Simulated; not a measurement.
# Co: stress in a strained cell

Aim: deform Co (zz strain of +3 %) and compute stress, forces and field gradients with LAPW, PAW and all-electron datasets made for the crystal.

Computed with an electronic-structure code (DFT PBE, scalar-relativistic, unless a step's input says otherwise).

### 1 Starting point

Symmetry: P6_3/mmc, No. 194, hexagonal system. The conventional cell has a = 2.519 Å, b = 2.519 Å, c = 4.091 Å, α = 90.00°, β = 90.00°, γ = 120.00°. Co (site symmetry -6m2) has 12 Co at 2.51 to 2.52 Å as nearest neighbours.

Coordinates:

```
Co
1.0
     2.51900    0.00000    0.00000
    -1.25950    2.18152    0.00000
     0.00000    0.00000    4.09100
Co
2
Direct
  0.33333 0.66667 0.25000
  0.66667 0.33333 0.75000
```

Atoms are numbered in the order of the input: Co1, Co2.

### 2 The deformed structure

Space group P6_3/mmc before, P6_3/mmc after.

### 3 LAPW, all electrons

File input.yaml:

```yaml
crystal:
  lattice:
    - [2.5190008694, 0.0, 0.0]
    - [-1.2595004347, 2.1815187451, 0.0]
    - [0.0, 0.0, 4.21373]
  atoms:
    - { symbol: Co, position: [0.3333333333, 0.6666666667, 0.25], spin: 2.0 }
    - { symbol: Co, position: [0.6666666667, 0.3333333333, 0.75], spin: 2.0 }
magnetization:
  spin_polarized: true
kpoints:
  mp_grid: { grid: [19, 19, 10] }
  band_path:
    path:
      - [0.0, 0.0, 0.0]
      - [0.5, 0.0, 0.0]
      - [0.3333333333, 0.3333333333, 0.0]
      - [0.0, 0.0, 0.0]
      - [0.0, 0.0, 0.5]
      - [0.5, 0.0, 0.5]
      - [0.3333333333, 0.3333333333, 0.5]
      - [0.0, 0.0, 0.5]
      - [0.5, 0.0, 0.5]
    npoints: 5
scf:
  occupations: { method: fermi_dirac, width: 0.05 }
hamiltonian:
  xc: pbe
  pseudopotentials: { kind: all_electron, lapw: { basis_error: 0.0005 } }
output:
  forces: true
  stress: true
  eigenvalues: true
```

Command:

```
dft run input.yaml --threads 1 --pin off --max-ram 3072MiB --backend cpu --events-out ev --progress --plain --runs-dir out
```

The log of the run (excerpt; [...] marks lines left out):

```text
LAPW: plane waves up to 9.206 Å⁻¹, error target 5.0e-4 eV per atom; small_component_spin mean_spin; Co in spheres of 1.260 Å, 17 of its electrons in bands, Dirac shells []
[...]
Pseudopotentials: kind: all_electron
Pseudopotential: Co, LAPW, valence charge 17, Koelling and Harmon's equation, gaussian nucleus
Functional definition: PBE
[...]
Crystal: 2 atoms, lattice volume = 23.155 Å³
Basis set: ecut = 322.9169867910819 eV, 313 PW (Γ), exchange–correlation at level 2
Bands: 23, of which v1, the nominal top of the filled ones, is band 17 counted from 1 (16 counted from 0)
Symmetry: 24 space group operations
Space group: P63/mmc (ITA 194), of the structure as read, at distance tolerance 2.9e-5 Å
Magnetic group: BNS 194.263 (UNI 1493), of the structure as read, at distance tolerance 2.9e-5 Å
k-points: 240 of 3610
[...]
Starting moments: Σ|m| = 4 μB on 2 of 2 sites
[...]
SCF iter   1: F=—  HF=-75834.987104 eV  |F-HF|=—  |Δ(HF+E_count)|=         —  Δρ=1.38e-2 (↑1.31e-2 ↓1.38e-2)  dr2=8.49e-3  dr2_m=3.54e-2  M=3.406 μB ∫|m|=3.551 μB  β_m=0.30  ethr=2.47e-5  ⟨swp⟩=3.4  Hψ=85695  notcnv=0
[...]
the basis was enlarged: its passes take 519.5 KiB over the memory plan, 2 of 2 planned eigensolver slots
[...]
SCF iter   9: F=-75835.100554 eV  HF=-75835.100554 eV  |F-HF|=2.04e-10  |Δ(HF+E_count)|=   2.66e-9  Δρ=2.13e-7 (↑1.52e-7 ↓2.13e-7)  dr2=1.29e-11  dr2_m=1.41e-12  M=3.370 μB ∫|m|=3.723 μB  ethr=1.27e-12 (applied; sched 1.00e-12)  ⟨swp⟩=3.0  Hψ=33028  notcnv=0
[...]
the search or the solves at the SCF's close seem to have found levels that the self-consistency loop had missed (the run counts 1). By its estimate they hold under 1e-12 electrons; where the run keeps them, the occupations were computed again with them
NSCF: frozen V_eff on 41 k-points
SCF converged after 9 iterations
Magnetization: 3.3697 μB (18.6848 up, 15.3152 down)
Absolute magnetization: 3.7227 μB (∫|ρ↑−ρ↓|)
Spin contamination: 0.0638 ħ² per cell (⟨S²⟩ above its minimum at these occupations)
Per-site moments (μB) at R_I (Å): [(1.743967735093701, 1.2595004159448218), (1.743967735093701, 1.2595004159448218)]
Free energy (F): -75835.100554 eV
[...]
E sigma→0 (E₀):  -75835.092381 eV
Entropy (-TS):   -0.016346 eV (-8.173 meV/atom)
Fermi energy:    17.681236 eV
[...]
--- Forces (eV/Å), atoms counted from 1 ---
  atom   1  Co    -0.00000000     0.00000000     0.00000000
  atom   2  Co    -0.00000000    -0.00000000     0.00000000
[...]
--- Stress (GPa, compression-positive) ---
       -8.699393      -0.000000       0.000000
       -0.000000      -8.699393       0.000000
        0.000000       0.000000     -16.410239
  P = ⅓ Tr σ = -11.2697 GPa (-112.697 kbar)
--- Band table (eV; the first three rows and the last of 480) ---
  k-point 0 ↑: bands = ["-78.4188", "-78.3825", "-41.7915", "-41.5558", "-41.5430", "-41.5430", "-41.5116", "-41.5116", "9.0083", "12.7028", "14.9439", "15.1310", "15.1310", "15.3793", "15.3793", "15.7858", "15.7858", "16.6737", "16.6737", "17.1733", "22.9132", "39.3044", "41.1294"]
[...]
```

Wall time 80 s (1 thread of Intel Xeon Platinum 8488C (Sapphire Rapids), shared host); peak memory 1.1 GiB.

Read from it: pressure -11.27 GPa; no gap; spin moments Co1 1.74 μB.

### 4 PAW with frozen cores

File input.yaml:

```yaml
crystal:
  lattice:
    - [2.5190008694, 0.0, 0.0]
    - [-1.2595004347, 2.1815187451, 0.0]
    - [0.0, 0.0, 4.21373]
  atoms:
    - { symbol: Co, position: [0.3333333333, 0.6666666667, 0.25], spin: 2.0 }
    - { symbol: Co, position: [0.6666666667, 0.3333333333, 0.75], spin: 2.0 }
magnetization:
  spin_polarized: true
kpoints:
  mp_grid: { grid: [19, 19, 10] }
scf:
  occupations: { method: fermi_dirac, width: 0.05 }
hamiltonian:
  xc: pbe
  pseudopotentials: { kind: paw }
output:
  forces: true
  stress: true
  eigenvalues: true
  efg: { contact_densities: true }
  write_density: true
  write_potential: true
  elf: true
  volumetric_format: npy
```

Command:

```
dft run input.yaml --threads 1 --pin off --max-ram 3072MiB --backend cpu --events-out ev --progress --plain --runs-dir out
```

The log of the run:

```text
Engine: dft
Pseudopotentials: kind: paw
Pseudopotential: Co, paw, valence charge 17, recommended cutoff 420 eV (normal)
Functional definition: PBE
  parameter kappa = 0.804
  parameter beta = 0.06672455060314922
  exchange = pbe_x(kappa = kappa, mu = beta*pi^2/3)
  correlation = pbe_c(beta = beta)
Crystal: 2 atoms, lattice volume = 23.155 Å³
Basis set: ecut = 420 eV, 465 PW (Γ), exchange–correlation on 36×36×60 points (8 copies of the dense FFT grid, shifted against one another)
Bands: 23, of which v1, the nominal top of the filled ones, is band 17 counted from 1 (16 counted from 0)
Symmetry: 24 space group operations
Space group: P63/mmc (ITA 194), of the structure as read, at distance tolerance 2.9e-5 Å
Magnetic group: BNS 194.263 (UNI 1493), of the structure as read, at distance tolerance 2.9e-5 Å
k-points: 240 of 3610
Non-local potential: Co, projectors of the file, l = 0: 3, l = 1: 2, l = 2: 3, l = 3: 1
PAW form: soft (Blöchl's): semilocal exchange-correlation on the pseudo side does not see the compensation charge
PAW one-centre angular grid: Co, 590 points (default); XC on 64 Gauss nodes
Initial density: superposition of atomic densities (chi_scale 0.1, normalization cell)
Starting moments: Σ|m| = 4 μB on 2 of 2 sites
Initial wavefunctions: pseudopotential atomic-orbital guess
Functional: x = pbe(κ = 0.804, μ = 0.2195149727645171), c = pbe(β = 0.06672455060314922)
SCF iter   1: F=—  HF=-10251.649484 eV  |F-HF|=—  |Δ(HF+E_count)|=         —  Δρ=7.94e-2 (↑4.06e-2 ↓7.94e-2)  dr2=1.89e0  dr2_m=1.02e-1  M=3.601 μB ∫|m|=3.766 μB  β_m=0.30  ethr=3.10e-3  ⟨swp⟩=5.5  Hψ=41729  notcnv=0
Mixer restart at iter 1: flushing history
preconditioner: auto → none  [metal: Δε(μ)=0.008 eV  Ē_g=8.683 eV  σ=0.050 eV  W_gap=0.04  n_scr=8 (ndim 8)  ℏωp=32.7 eV  f_vac=0.000  D(μ)=1.81/eV (n_scr^D=22)  sad-step TF]
SCF iter   2: F=—  HF=-10251.088582 eV  |F-HF|=—  |Δ(HF+E_count)|=   5.61e-1  Δρ=2.99e-2 (↑1.15e-2 ↓2.99e-2)  dr2=1.21e-1  dr2_m=7.37e-2  M=3.573 μB ∫|m|=3.787 μB  β_m=0.35  ethr=3.10e-3  ⟨swp⟩=2.4  Hψ=19579  notcnv=0  defer=178
SCF iter   3: F=—  HF=-10251.575821 eV  |F-HF|=—  |Δ(HF+E_count)|=   4.87e-1  Δρ=1.54e-2 (↑1.54e-2 ↓7.11e-3)  dr2=1.51e-2  dr2_m=2.04e-2  M=3.496 μB ∫|m|=3.763 μB  β_m=0.54  ethr=3.57e-4  ⟨swp⟩=2.2  Hψ=14683  notcnv=0  defer=178
SCF iter   4: F=—  HF=-10252.064326 eV  |F-HF|=—  |Δ(HF+E_count)|=   4.89e-1  Δρ=1.38e-2 (↑1.38e-2 ↓9.23e-3)  dr2=6.56e-2  dr2_m=3.06e-3  M=3.434 μB ∫|m|=3.740 μB  β_m=0.77  ethr=4.44e-5  ⟨swp⟩=2.0  Hψ=22425  notcnv=0  defer=178
SCF iter   5: F=—  HF=-10252.237521 eV  |F-HF|=—  |Δ(HF+E_count)|=   1.73e-1  Δρ=1.10e-3 (↑1.08e-3 ↓1.10e-3)  dr2=2.57e-4  dr2_m=1.80e-4  M=3.385 μB ∫|m|=3.722 μB  β_m=0.78  ethr=4.44e-5  ⟨swp⟩=2.0  Hψ=22065  notcnv=0  defer=178
SCF iter   6: F=—  HF=-10252.242570 eV  |F-HF|=—  |Δ(HF+E_count)|=   5.05e-3  Δρ=4.85e-4 (↑4.85e-4 ↓4.35e-4)  dr2=1.85e-5  dr2_m=3.76e-5  M=3.374 μB ∫|m|=3.720 μB  β_m=0.89  ethr=7.56e-7  ⟨swp⟩=2.0  Hψ=22963  notcnv=0  defer=153
SCF iter   7: F=—  HF=-10252.243056 eV  |F-HF|=—  |Δ(HF+E_count)|=   4.86e-4  Δρ=7.12e-5 (↑6.14e-5 ↓7.12e-5)  dr2=4.77e-8  dr2_m=8.93e-7  M=3.369 μB ∫|m|=3.719 μB  β_m=0.93  ethr=5.45e-8  ⟨swp⟩=2.1  Hψ=19486  notcnv=0  defer=153
SCF iter   8: F=—  HF=-10252.243056 eV  |F-HF|=—  |Δ(HF+E_count)|=   4.89e-7  Δρ=9.22e-6 (↑6.75e-6 ↓9.22e-6)  dr2=2.27e-9  dr2_m=1.21e-8  M=3.369 μB ∫|m|=3.719 μB  β_m=0.96  ethr=1.40e-10  ⟨swp⟩=2.7  Hψ=20150  notcnv=0  defer=153
SCF iter   9: F=-10252.243056 eV  HF=-10252.243056 eV  |F-HF|=1.87e-8  |Δ(HF+E_count)|=   3.95e-8  Δρ=9.70e-6 (↑3.94e-6 ↓9.70e-6)  dr2=2.47e-8  dr2_m=1.90e-9  M=3.369 μB ∫|m|=3.719 μB  ethr=6.68e-12  ⟨swp⟩=6.3  Hψ=63030  notcnv=0
SCF 1 converged in 9 iterations: F = -10252.243056 eV  dr2 = 2.47e-8
SCF converged after 9 iterations
Magnetization: 3.3686 μB (18.6843 up, 15.3157 down)
Absolute magnetization: 3.7200 μB (∫|ρ↑−ρ↓|, with the PAW one-centre terms)
Spin contamination: 0.0636 ħ² per cell (⟨S²⟩ above its minimum at these occupations)
Per-site moments (μB) at R_I (Å): [(1.765094030902486, 1.0390878586381012), (1.765094030902485, 1.0390878586381012)]
Free energy (F): -10252.243056 eV
Harris-Foulkes:  -10252.243056 eV  (|F-HF|=1.87e-8)
Internal energy: -10252.226720 eV  (E = F + TS)
E sigma→0 (E₀):  -10252.234888 eV
Entropy (-TS):   -0.016336 eV (-8.168 meV/atom)
Fermi energy:    17.315552 eV
--- Per-component energies (eV) ---
  E_band       = -533.295620
  E_kinetic    = 903.335329
  E_local      = -5849.785043  (includes V_loc(G=0)·N_el)
  E_nonlocal   = 908.806673
  E_hartree    = 2444.593385
  E_xc         = -316.577938
  E_vxc        = -408.415511  (∫ρ·V_xc dr)
  E_paw        = -3030.096546  (= ΣΔE_a)
  E_vpaw       = -976.439639  (= ΣTr[D̂ρ^β])
  E_aug_tail   = 0.000129  (compensation charges beyond the density's cutoff)
  E_ewald      = -5312.502708
  E_smearing   = -0.016336  (= −TS)
  E_closure    = -0.000000  (closes the sum)
  Σ components = -10252.243056   (vs F -10252.243056, Δ=0.00e0)
--- Forces (eV/Å), atoms counted from 1 ---
  atom   1  Co    -0.00000000     0.00000000     0.00000000
  atom   2  Co     0.00000000    -0.00000000     0.00000000
  max |Σ_I F_I| component: 2.31e-18 eV/Å
--- Stress (GPa, compression-positive) ---
       -8.613056      -0.000000       0.000000
       -0.000000      -8.613056       0.000000
        0.000000       0.000000     -16.382948
  P = ⅓ Tr σ = -11.2030 GPa (-112.030 kbar)
--- PAW observables at the nuclei: V_zz in 10²¹ V/m², potentials from the cell's mean, atoms counted from 1 ---
  atom   1  Co V_zz =    +0.632570   η = 0.0000   by run symmetry: allowed
            electrostatic potential = -3391.462276 V   contact ρ = 114694.100307 e/Å³   contact ρ_s (e/Å³): all electrons -3.312769, valence +1.292862
  atom   2  Co V_zz =    +0.632570   η = 0.0000   by run symmetry: allowed
            electrostatic potential = -3391.462276 V   contact ρ = 114694.100307 e/Å³   contact ρ_s (e/Å³): all electrons -3.312769, valence +1.292862
--- Band table (eV; the first three rows and the last of 480) ---
  k-point 0 ↑: bands = ["-78.7850", "-78.7481", "-42.1556", "-41.9190", "-41.9066", "-41.9066", "-41.8751", "-41.8751", "8.6352", "12.3363", "14.5771", "14.7656", "14.7656", "15.0142", "15.0142", "15.4238", "15.4238", "16.3135", "16.3135", "16.8045", "22.5453", "38.9524", "40.7334"]
  k-point 1 ↑: bands = ["-78.7840", "-78.7490", "-42.1499", "-41.9249", "-41.9058", "-41.9058", "-41.8758", "-41.8758", "8.7269", "12.3062", "14.5568", "14.7480", "14.7480", "14.9940", "14.9940", "15.4702", "15.4702", "16.3070", "16.3070", "16.4269", "23.1179", "38.8898", "39.7743"]
  k-point 2 ↑: bands = ["-78.7814", "-78.7516", "-42.1333", "-41.9419", "-41.9036", "-41.9036", "-41.8781", "-41.8781", "8.9985", "12.1863", "14.5008", "14.7136", "14.7136", "14.9395", "14.9395", "15.5877", "15.5877", "15.6403", "16.2835", "16.2835", "24.5158", "37.5271", "39.0922"]
  k-point 239 ↓: bands = ["-76.5829", "-76.5829", "-40.0036", "-40.0036", "-39.9517", "-39.9517", "-39.8432", "-39.8432", "14.8038", "14.8038", "15.1602", "15.1602", "15.6799", "15.6799", "17.1440", "17.1440", "18.3433", "18.3433", "23.0626", "23.0626", "25.1844", "25.1844", "26.9857"]
```

It took 15 s on 1 thread of Intel Xeon Platinum 8488C (Sapphire Rapids), shared host; peak memory 0.55 GiB.

In short: pressure -11.20 GPa; no gap; spin moments Co1 1.77 μB; Vzz Co1 0.63 (η = 0.00) (10²¹ V/m²).

Density in a lattice plane of the grid's cell (edges 2.52 and 4.21 Å, at 0.333 of the third edge), which holds Co.

Values in e/Å³, 12 rows by 8 columns:
```
 0.33  0.25  0.26  0.41  1.00  1.83  1.58  0.74
 0.60  0.31  0.35  1.03  5.91 16.68 12.79  3.37
 0.85  0.36  0.41  1.60 12.80 42.05 31.03  6.58
 0.60  0.31  0.35  1.03  5.91 16.68 12.79  3.37
 0.33  0.25  0.26  0.41  1.00  1.83  1.58  0.74
 0.26  0.24  0.25  0.27  0.31  0.34  0.34  0.30
 0.33  0.39  0.38  0.32  0.28  0.26  0.26  0.28
 0.60  1.00  0.97  0.54  0.33  0.27  0.27  0.35
 0.84  1.59  1.52  0.74  0.37  0.28  0.29  0.41
 0.60  1.00  0.97  0.54  0.33  0.27  0.27  0.35
 0.33  0.39  0.38  0.32  0.28  0.26  0.26  0.28
 0.26  0.24  0.25  0.27  0.31  0.34  0.34  0.30
```
Columns run along the first of these edges and rows up along the second, over one cell in 8 and 12 even steps from the bottom left corner. Atoms in the plane (fractional): Co at (0.67, 0.75).

ELF in the same plane.

Ten even steps from '0' (0.15) to '9' (0.97):
```
11111000000000
01110001122100
00110013566420
00100025899741
00100036999852
00100025899741
00110013566420
01110001122100
11111000000000
11111110000001
10000111111111
00000011222210
00000001222110
00000001122100
00110000122100
00000001122100
00000001222110
00000011222210
10000111111111
11111110000001
```
Columns run along the first of these edges and rows up along the second, over one cell in 14 and 20 even steps from the bottom left corner. Atoms in the plane (fractional): Co at (0.67, 0.75).

Both are smooth fields of the valence electrons: close to the nuclei they are not physical.

Spin density (up less down) in a lattice plane of the grid's cell (edges 2.52 and 4.21 Å, at 0.333 of the third edge), which holds Co.

Ten even steps from '0' (-0.03 e/Å³) to '9' (5.77 e/Å³):
```
00000000000000
00000000000000
00000000122100
00000001466310
00000002699410
00000001466310
00000000122100
00000000000000
00000000000000
00000000000000
00000000000000
00000000000000
00000000000000
00000000000000
00000000000000
00000000000000
00000000000000
00000000000000
00000000000000
00000000000000
```
Columns run along the first of these edges and rows up along the second, over one cell in 14 and 20 even steps from the bottom left corner. Atoms in the plane (fractional): Co at (0.67, 0.75).

(Part 1 of 2 ends here.)
